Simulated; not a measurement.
**Sb: response to strain**

Aim: deform Sb (equal xy, yz and zx engineering shear strains of -2 %) and compute stress, forces and field gradients with LAPW, PAW and all-electron datasets made for the crystal.

Computed with an electronic-structure code (DFT PBEsol, scalar-relativistic, unless a step's input says otherwise).

## (1) The starting structure

It takes space group Pm-3m (No. 221, cubic). The conventional cell has a = 3.160 Å, b = 3.160 Å, c = 3.160 Å, α = 90.00°, β = 90.00°, γ = 90.00°. Sb (site symmetry m-3m) is surrounded by 6 Sb at 3.16 Å.

Structure file:

```cif
data_structure
_symmetry_space_group_name_H-M 'Pm-3m'
_symmetry_Int_Tables_number 221
_cell_length_a 3.1600
_cell_length_b 3.1600
_cell_length_c 3.1600
_cell_angle_alpha 90.000
_cell_angle_beta 90.000
_cell_angle_gamma 90.000
_cell_volume 31.55
loop_
_atom_site_label
_atom_site_type_symbol
_atom_site_symmetry_multiplicity
_atom_site_Wyckoff_symbol
_atom_site_fract_x
_atom_site_fract_y
_atom_site_fract_z
_atom_site_occupancy
Sb1 Sb 1 a 0.00000 0.00000 0.00000 1
```

The file gives the conventional cell by its symmetry; the runs use the cell typed in the input.

## (2) After the deformation

Space group Pm-3m before, R-3m after.

## (3) All-electron LAPW

Input file input.yaml:

```yaml
crystal:
  lattice:
    - [3.16, -0.0316, -0.0316]
    - [-0.0316, 3.16, -0.0316]
    - [-0.0316, -0.0316, 3.16]
  atoms:
    - { symbol: Sb, position: [0.0, 0.0, 0.0] }
kpoints:
  mp_grid: { grid: [12, 12, 12] }
  band_path:
    path:
      - [0.0, 0.0, 0.0]
      - [0.5, 0.0, 0.0]
      - [0.5, -0.5, 0.5]
      - [0.4804921086, -0.5195078914, 0.4804921086]
      - [0.4804921086, 0.4804921086, 0.4804921086]
      - [0.0, 0.0, 0.0]
      - [0.5, -0.5, 0.0]
    npoints: 5
scf:
  occupations: { method: fermi_dirac, width: 0.08 }
hamiltonian:
  xc: pbesol
  pseudopotentials: { kind: all_electron, lapw: { basis_error: 0.001 } }
output:
  forces: true
  stress: true
  eigenvalues: true
```

Started as:

```sh
$ dft run input.yaml --threads 1 --pin off --max-ram 3072MiB --backend cpu --events-out ev --progress --plain --runs-dir out
```

The program printed, shortened:

```text
LAPW: plane waves up to 6.954 Å⁻¹, error target 1.0e-3 eV per atom; small_component_spin mean_spin; Sb in spheres of 1.580 Å, 23 of its electrons in bands, Dirac shells []
[...]
Pseudopotentials: kind: all_electron
Pseudopotential: Sb, LAPW, valence charge 23, Koelling and Harmon's equation, gaussian nucleus
Functional definition: PBEsol
[...]
Crystal: 1 atoms, lattice volume = 31.545 Å³
Basis set: ecut = 184.24034358252894 eV, 177 PW (Γ), exchange–correlation at level 2
Bands: 16, of which v1, the nominal top of the filled ones, is band 12 counted from 1 (11 counted from 0)
Symmetry: 12 space group operations
Space group: R-3m (ITA 166), of the structure as read, at distance tolerance 3.2e-5 Å
k-points: 189 of 1728
[...]
SCF iter   1: F=—  HF=-176291.736364 eV  |F-HF|=—  |Δ(HF+E_count)|=         —  Δρ=8.04e-3  dr2=1.33e-2  ethr=5.76e-5  ⟨swp⟩=3.2  Hψ=21236  notcnv=0
[...]
SCF iter   7: F=-176291.732584 eV  HF=-176291.732584 eV  |F-HF|=5.24e-10  |Δ(HF+E_count)|=   9.84e-8  Δρ=4.17e-7  dr2=8.29e-11  ethr=1.69e-11  ⟨swp⟩=3.0  Hψ=8898  notcnv=0
[...]
NSCF: frozen V_eff on 31 k-points
SCF converged after 7 iterations
Free energy (F): -176291.732584 eV
[...]
E sigma→0 (E₀):  -176291.724760 eV
Entropy (-TS):   -0.015648 eV (-15.648 meV/atom)
Fermi energy:    11.573606 eV
[...]
--- Forces (eV/Å), atoms counted from 1 ---
  atom   1  Sb     0.00000000    -0.00000000    -0.00000000
[...]
--- Stress (GPa, compression-positive) ---
       -4.611727       0.243098       0.243098
        0.243098      -4.611727       0.243098
        0.243098       0.243098      -4.611727
  P = ⅓ Tr σ = -4.6117 GPa (-46.117 kbar)
--- Band table (eV; the first three rows and the last of 189) ---
  k-point 0: bands = ["-132.5006", "-85.5240", "-85.5240", "-85.5211", "-17.5248", "-17.5248", "-17.3797", "-17.3797", "-17.3782", "-0.4734", "14.5417", "14.6759", "14.6759", "18.5841", "18.5841", "19.3137"]
[...]
```

It took 13 s on 1 thread of Arm Neoverse V2, shared host; peak memory 0.33 GiB.

Result: pressure -4.61 GPa; no gap.

## (4) PAW on the default files

Input file input.yaml:

```yaml
crystal:
  lattice:
    - [3.16, -0.0316, -0.0316]
    - [-0.0316, 3.16, -0.0316]
    - [-0.0316, -0.0316, 3.16]
  atoms:
    - { symbol: Sb, position: [0.0, 0.0, 0.0] }
kpoints:
  mp_grid: { grid: [12, 12, 12] }
scf:
  occupations: { method: fermi_dirac, width: 0.08 }
hamiltonian:
  xc: pbesol
  pseudopotentials: { kind: paw }
output:
  forces: true
  stress: true
  eigenvalues: true
  efg: { contact_densities: true }
```

Started as:

```sh
$ dft run input.yaml --threads 1 --pin off --max-ram 3072MiB --backend cpu --events-out ev --progress --plain --runs-dir out
```

The program printed, shortened:

```text
Sb: output.efg is read without spin–orbit coupling, which moves field gradients at and beside such atoms by some per cent and up to a factor of two; PAW files take it under magnetization.noncollinear and magnetization.spin_orbit
[...]
Pseudopotentials: kind: paw
Pseudopotential: Sb, paw, valence charge 15, recommended cutoff 420 eV (normal)
[... 1 set-up line as earlier in the session ...]
[...]
Crystal: 1 atoms, lattice volume = 31.545 Å³
Basis set: ecut = 420 eV, 617 PW (Γ), exchange–correlation on 48×48×48 points (8 copies of the dense FFT grid, shifted against one another)
Bands: 12, of which v1, the nominal top of the filled ones, is band 8 counted from 1 (7 counted from 0)
[... 2 set-up lines as earlier in the session ...]
k-points: 189 of 1728
[...]
SCF converged after 6 iterations
Free energy (F): -6408.004953 eV
[...]
E sigma→0 (E₀):  -6407.997132 eV
Entropy (-TS):   -0.015643 eV (-15.643 meV/atom)
Fermi energy:    9.047741 eV
[...]
--- Forces (eV/Å), atoms counted from 1 ---
  atom   1  Sb     0.00000000    -0.00000000    -0.00000000
[...]
--- Stress (GPa, compression-positive) ---
       -4.624193       0.243204       0.243204
        0.243204      -4.624193       0.243204
        0.243204       0.243204      -4.624193
  P = ⅓ Tr σ = -4.6242 GPa (-46.242 kbar)
--- PAW observables at the nuclei: V_zz in 10²¹ V/m², potentials from the cell's mean, atoms counted from 1 ---
  atom   1  Sb V_zz =    -1.232341   η = 0.0000   by run symmetry: allowed
            electrostatic potential = -8408.720524 V   contact ρ = 1348199.445460 e/Å³
--- Band table (eV; the first three rows and the last of 189) ---
  k-point 0: bands = ["-20.0520", "-20.0520", "-19.9071", "-19.9071", "-19.9054", "-2.9996", "12.0177", "12.1517", "12.1517", "16.0530", "16.0530", "16.7775"]
[...]
```

Wall time 4 s (1 thread of Arm Neoverse V2, shared host); peak memory 0.37 GiB.

This run gives: pressure -4.62 GPa; no gap; Vzz Sb -1.23 (η = 0.00) (10²¹ V/m²).

## (5) Datasets made for this crystal

Changes to input.yaml since step 4:

```diff
@@ -13,3 +13,3 @@
   xc: pbesol
-  pseudopotentials: { kind: paw }
+  pseudopotentials: { kind: all_electron, datasets: crystal }
 output:
```

Started as:

```sh
$ dft run input.yaml --threads 1 --pin off --max-ram 3072MiB --backend cpu --events-out ev --progress --plain --runs-dir out
```

The program printed, shortened:

```text
[...]
Sb: output.efg is read without spin–orbit coupling, which moves field gradients at and beside such atoms by some per cent and up to a factor of two; PAW files take it under magnetization.noncollinear and magnetization.spin_orbit
[...]
[... 1 set-up line as earlier in the session ...]
Pseudopotential: Sb, paw, valence charge 15, recommended cutoff 140 eV (normal), Koelling and Harmon's equation, gaussian nucleus
[... 1 set-up line as earlier in the session ...]
[...]
Crystal: 1 atoms, lattice volume = 31.545 Å³
Basis set: ecut = 140 eV, 117 PW (Γ), exchange–correlation on 30×30×30 points (8 copies of the dense FFT grid, shifted against one another)
Bands: 7, of which v1, the nominal top of the filled ones, is band 3 counted from 1 (2 counted from 0)
[... 2 set-up lines as earlier in the session ...]
k-points: 189 of 1728
[...]
Fermi energy:    11.573664 eV
[...]
  The terms above E_closure are by the made datasets' own strengths, without shells solved beside the bands.
--- Forces (eV/Å), atoms counted from 1 ---
  atom   1  Sb     0.00000000     0.00000000    -0.00000000
[...]
--- Stress (GPa, compression-positive) ---
       -4.613725       0.243018       0.243018
        0.243018      -4.613725       0.243018
        0.243018       0.243018      -4.613725
  P = ⅓ Tr σ = -4.6137 GPa (-46.137 kbar)
  It holds what live shells' own plane waves past their cutoff add
--- PAW observables at the nuclei: V_zz in 10²¹ V/m², potentials from the cell's mean, atoms counted from 1 ---
  atom   1  Sb V_zz =    -1.226352   η = 0.0000   by run symmetry: allowed
            electrostatic potential = -8406.778267 V   contact ρ = 1348071.497303 e/Å³
--- Band table (eV; the first three rows and the last of 189) ---
  k-point 0: bands = ["-0.4733", "14.5418", "14.6759", "14.6759", "18.5840"]
[...]
```

It took 4.3 s on 1 thread of Arm Neoverse V2, shared host; peak memory 0.34 GiB.

Read from it: pressure -4.61 GPa; no gap; Vzz Sb -1.23 (η = 0.00) (10²¹ V/m²).

## (6) Stress and forces compared

Stress (GPa, compression positive):

| method | xx | yy | zz | yz | xz | xy |
| --- | --- | --- | --- | --- | --- | --- |
| LAPW | -4.61 | -4.61 | -4.61 | 0.24 | 0.24 | 0.24 |
| PAW | -4.62 | -4.62 | -4.62 | 0.24 | 0.24 | 0.24 |
| crystal datasets | -4.61 | -4.61 | -4.61 | 0.24 | 0.24 | 0.24 |

| method | pressure (GPa) | Vzz Sb (10²¹ V/m²) | SCF cycles, all passes |
| --- | --- | --- | --- |
| LAPW | -4.61 | – | 7 |
| PAW | -4.62 | -1.23 | 6 |
| crystal datasets | -4.61 | -1.23 | 6 |

## (7) Outcome

```
                                 quantity                                              value
                                 pressure  LAPW -4.61, PAW -4.62, crystal datasets -4.61 GPa
largest shear or deviatoric stress (LAPW)                                           0.24 GPa
```

What this shows: The largest part of the stress beyond the pressure is 0.24 GPa in size. No run of the undeformed cell stands beside it, so the pressure holds what the given cell had before the change. PAW: stress within 0.01 GPa of LAPW. Crystal datasets: stress within 0.01 GPa of LAPW. Spin-orbit coupling is left out, though the cell holds Sb; in elements this heavy it can shift bands and gaps by tenths of an eV.
